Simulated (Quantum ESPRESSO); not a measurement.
# LaMnIn (P-6m2) in Quantum ESPRESSO: equation of state, part 2 of 2

Quantum ESPRESSO 7.5. Earlier steps stand in the parts before.

## 3. Single point, PBE, collinear spin, ferromagnetic start, 23.95 Å³/atom

File pw.in:

```
&CONTROL
  calculation = 'scf'
  prefix = 'pwscf'
  outdir = './tmp'
  pseudo_dir = './pseudo'
  tprnfor = .true.
  tstress = .true.
  disk_io = 'nowf'
/
&SYSTEM
  ibrav = 0
  nat = 3
  ntyp = 3
  ecutwfc = 65
  ecutrho = 780
  nbnd = 31
  occupations = 'smearing'
  smearing = 'fd'
  degauss = 0.00367493
  nspin = 2
  starting_magnetization(1) = 0
  starting_magnetization(2) = 0
  starting_magnetization(3) = 0.2667
/
&ELECTRONS
  conv_thr = 6d-10
  electron_maxstep = 120
  mixing_beta = 0.3
/
ATOMIC_SPECIES
La   138.9055 La.paw.z_11.atompaw.wentzcovitch.v1.2.upf
In   114.8180 In.pbe-dn-rrkjus_psl.0.2.2.UPF
Mn    54.9380 mn_pbe_v1.5.uspp.F.UPF
CELL_PARAMETERS angstrom
   4.5312609726    0.0000000000    0.0000000000
  -2.2656304863    3.9241871135    0.0000000000
   0.0000000000    0.0000000000    4.0411933076
ATOMIC_POSITIONS crystal
La     0.0000000000    0.0000000000    0.0000000000
In     0.3333333333    0.6666666667    0.5000000000
Mn     0.6666666667    0.3333333333    0.5000000000
K_POINTS automatic
7 7 7 0 0 0
```

Potentials or basis: SSSP 1.3 efficiency PBE.

Run with:

```sh
OMP_NUM_THREADS=1 mpirun -n 2 pw.x -nk 2 -in pw.in > pw.out
```

Run time: 7.6 min. Hardware: 2 MPI ranks of Arm Neoverse N1, shared host; peak memory 2 GiB.

Results (log left out):

```yaml
Free_energy: -11078.8708 eV
Pressure: 8.4 GPa
Band_gap_on_the_k_mesh: none (metal or under the smearing width)
Net_moment: 3.16 μB per cell
Absolute_moment: 4.34 μB per cell
Site_moments: La -0.17; In -0.04; Mn +3.49 μB
Valence_electrons_inside_the_program's_atomic_spheres: La 8.69; In 10.69; Mn 13.41
```

## 4. Single point, PBE, collinear spin, ferromagnetic start, 24.45 Å³/atom

Changes to pw.in since step 3:

```diff
@@ -34,5 +34,5 @@
 CELL_PARAMETERS angstrom
-   4.5312609726    0.0000000000    0.0000000000
-  -2.2656304863    3.9241871135    0.0000000000
-   0.0000000000    0.0000000000    4.0411933076
+   4.5625120358    0.0000000000    0.0000000000
+  -2.2812560179    3.9512513281    0.0000000000
+   0.0000000000    0.0000000000    4.0690644870
 ATOMIC_POSITIONS crystal
```

Run with:

```sh
OMP_NUM_THREADS=1 mpirun -n 2 pw.x -nk 2 -in pw.in > pw.out
```

Run time: 7.8 min. Hardware: 2 MPI ranks of Arm Neoverse N1, shared host; peak memory 2.1 GiB.

The run converged. Its results:

```
Free energy                                           : -11078.9418 eV
Pressure                                              : 6.7 GPa
Band gap on the k mesh                                : none (metal or under the smearing width)
Net moment                                            : 3.17 μB per cell
Absolute moment                                       : 4.41 μB per cell
Site moments                                          : La -0.18; In -0.05; Mn +3.53 μB
Valence electrons inside the program's atomic spheres : La 8.70; In 10.72; Mn 13.42
```

## 5. Single point, PBE, collinear spin, ferromagnetic start, 24.95 Å³/atom

Changes to pw.in since step 4:

```diff
@@ -34,5 +34,5 @@
 CELL_PARAMETERS angstrom
-   4.5625120358    0.0000000000    0.0000000000
-  -2.2812560179    3.9512513281    0.0000000000
-   0.0000000000    0.0000000000    4.0690644870
+   4.5933407550    0.0000000000    0.0000000000
+  -2.2966703775    3.9779497821    0.0000000000
+   0.0000000000    0.0000000000    4.0965590000
 ATOMIC_POSITIONS crystal
```

Run with:

```sh
OMP_NUM_THREADS=1 mpirun -n 2 pw.x -nk 2 -in pw.in > pw.out
```

It took 7.3 min on 2 MPI ranks of Arm Neoverse N1, shared host; peak memory 2.1 GiB.

Results (log left out):

* Free energy: -11078.9973 eV
* Pressure: 5.1 GPa
* Band gap on the k mesh: none (metal or under the smearing width)
* Net moment: 3.17 μB per cell
* Absolute moment: 4.46 μB per cell
* Site moments: La -0.19; In -0.05; Mn +3.57 μB
* Valence electrons inside the program's atomic spheres: La 8.72; In 10.75; Mn 13.44

## 6. Single point, PBE, collinear spin, ferromagnetic start, 25.45 Å³/atom

Changes to pw.in since step 5:

```diff
@@ -34,5 +34,5 @@
 CELL_PARAMETERS angstrom
-   4.5933407550    0.0000000000    0.0000000000
-  -2.2966703775    3.9779497821    0.0000000000
-   0.0000000000    0.0000000000    4.0965590000
+   4.6237611167    0.0000000000    0.0000000000
+  -2.3118805584    4.0042945882    0.0000000000
+   0.0000000000    0.0000000000    4.1236893205
 ATOMIC_POSITIONS crystal
```

Potentials or basis: SSSP 1.3 efficiency PBE.

Run with:

```sh
OMP_NUM_THREADS=1 mpirun -n 2 pw.x -nk 2 -in pw.in > pw.out
```

Wall time 7.8 min (2 MPI ranks of Arm Neoverse N1, shared host); peak memory 2.1 GiB.

It converged, with:

| Item | Value |
| --- | --- |
| Free energy | -11079.0387 eV |
| Pressure | 3.7 GPa |
| Band gap on the k mesh | none (metal or under the smearing width) |
| Net moment | 3.18 μB per cell |
| Absolute moment | 4.52 μB per cell |
| Site moments | La -0.20; In -0.05; Mn +3.61 μB |
| Valence electrons inside the program's atomic spheres | La 8.74; In 10.78; Mn 13.45 |

## 7. Single point, PBE, collinear spin, ferromagnetic start, 25.95 Å³/atom

Changes to pw.in since step 6:

```diff
@@ -34,5 +34,5 @@
 CELL_PARAMETERS angstrom
-   4.6237611167    0.0000000000    0.0000000000
-  -2.3118805584    4.0042945882    0.0000000000
-   0.0000000000    0.0000000000    4.1236893205
+   4.6537863809    0.0000000000    0.0000000000
+  -2.3268931904    4.0302972297    0.0000000000
+   0.0000000000    0.0000000000    4.1504672742
 ATOMIC_POSITIONS crystal
```

Potentials or basis: SSSP 1.3 efficiency PBE.

Run with:

```sh
OMP_NUM_THREADS=1 mpirun -n 2 pw.x -nk 2 -in pw.in > pw.out
```

pw.out:

```text
This program is part of the open-source Quantum ESPRESSO suite
     for quantum simulation of materials; please cite
         "P. Giannozzi et al., J. Phys.:Condens. Matter 21 395502 (2009);
         "P. Giannozzi et al., J. Phys.:Condens. Matter 29 465901 (2017);
         "P. Giannozzi et al., J. Chem. Phys. 152 154105 (2020);
     in publications or presentations arising from this work. More details at

     file La.paw.z_11.atompaw.wentzcovitch.v1.2.upf: wavefunction(s)  6S 0P 5D 0D 4F 0F renormalized
     file In.pbe-dn-rrkjus_psl.0.2.2.UPF: wavefunction(s)  5S renormalized
     Message from routine setup:
     using ibrav=0 with symmetry is DISCOURAGED, use correct ibrav instead

     K-points division:     npool     =       2
     Subspace diagonalization in iterative solution of the eigenvalue problem:
     a serial algorithm will be used

     G-vector sticks info
     --------------------
[... 801 lines left out ...]
    13.2617  13.2884  13.4135  13.4202  13.4429  13.4745  15.1572

     the Fermi energy is    11.2489 ev

!    total energy              =    -814.29642099 Ry
     estimated scf accuracy    <          5.6E-10 Ry
     smearing contrib. (-TS)   =      -0.00112618 Ry
     internal energy E=F+TS    =    -814.29529482 Ry

     The total energy is F=E-TS. E is the sum of the following terms:
     one-electron contribution =    -199.60470373 Ry
     hartree contribution      =     122.74150940 Ry
     xc contribution           =     -87.45458644 Ry
     ewald contribution        =    -256.37863399 Ry
     one-center paw contrib.   =    -393.59888006 Ry

     total magnetization       =     3.19 Bohr mag/cell
     absolute magnetization    =     4.57 Bohr mag/cell

     convergence has been achieved in  16 iterations

     negative rho (up, down):  1.198E-04 8.488E-05

     Forces acting on atoms (cartesian axes, Ry/au):

     atom    1 type  1   force =     0.00000000    0.00000000    0.00000000
     atom    2 type  2   force =     0.00000000    0.00000000    0.00000000
     atom    3 type  3   force =     0.00000000    0.00000000    0.00000000

     Total force =     0.000000     Total SCF correction =     0.000000

     Computing stress (Cartesian axis) and pressure

     negative rho (up, down):  1.198E-04 8.488E-05
          total   stress  (Ry/bohr**3)                   (kbar)     P=       23.61
   0.00023047  -0.00000000  -0.00000000           33.90       -0.00       -0.00
  -0.00000000   0.00023047   0.00000000           -0.00       33.90        0.00
  -0.00000000   0.00000000   0.00002054           -0.00        0.00        3.02

=------------------------------------------------------------------------------=
   JOB DONE.
=------------------------------------------------------------------------------=
```

Wall time 8.5 min (2 MPI ranks of Arm Neoverse N1, shared host); peak memory 2.2 GiB.

What came out:

```yaml
Free_energy: -11079.0672 eV
Pressure: 2.4 GPa
Band_gap_on_the_k_mesh: none (metal or under the smearing width)
Net_moment: 3.19 μB per cell
Absolute_moment: 4.57 μB per cell
Site_moments: La -0.21; In -0.06; Mn +3.65 μB
Valence_electrons_inside_the_program's_atomic_spheres: La 8.76; In 10.81; Mn 13.46
```

## 8. Single point, PBE, collinear spin, ferromagnetic start, 26.45 Å³/atom

Changes to pw.in since step 7:

```diff
@@ -34,5 +34,5 @@
 CELL_PARAMETERS angstrom
-   4.6537863809    0.0000000000    0.0000000000
-  -2.3268931904    4.0302972297    0.0000000000
-   0.0000000000    0.0000000000    4.1504672742
+   4.6834291316    0.0000000000    0.0000000000
+  -2.3417145658    4.0559686048    0.0000000000
+   0.0000000000    0.0000000000    4.1769040842
 ATOMIC_POSITIONS crystal
```

Run with:

```sh
OMP_NUM_THREADS=1 mpirun -n 2 pw.x -nk 2 -in pw.in > pw.out
```

It took 8.5 min on 2 MPI ranks of Arm Neoverse N1, shared host; peak memory 2.2 GiB.

Results (log left out):

```
Free energy                                           : -11079.0842 eV
Pressure                                              : 1.2 GPa
Band gap on the k mesh                                : none (metal or under the smearing width)
Net moment                                            : 3.20 μB per cell
Absolute moment                                       : 4.62 μB per cell
Site moments                                          : La -0.22; In -0.06; Mn +3.69 μB
Valence electrons inside the program's atomic spheres : La 8.77; In 10.84; Mn 13.48
```

## 9. Equation of state, PBE, collinear spin, ferromagnetic start

Potentials or basis: SSSP 1.3 efficiency PBE.

This step only gathers the single runs of the series.

What came out:

```yaml
Equilibrium_volume: "27.02 Å³/atom (rough: see the caveat)"
Bulk_modulus_at_fixed_shape_and_positions: 55 GPa (rough)
```

Energy against volume, from the lowest point:
| volume (Å³/atom) | energy (meV/atom) |
| --- | --- |
| 23.454 | 100.46 |
| 23.953 | 71.11 |
| 24.452 | 47.46 |
| 24.951 | 28.97 |
| 25.450 | 15.17 |
| 25.949 | 5.65 |
| 26.448 | 0.00 |

Caveat: the minimum lies near or beyond the end of the volumes run; the cell was scaled at fixed shape and fractional positions, which overstates the stiffness of a crystal with free parameters, most of all of layers and chains.
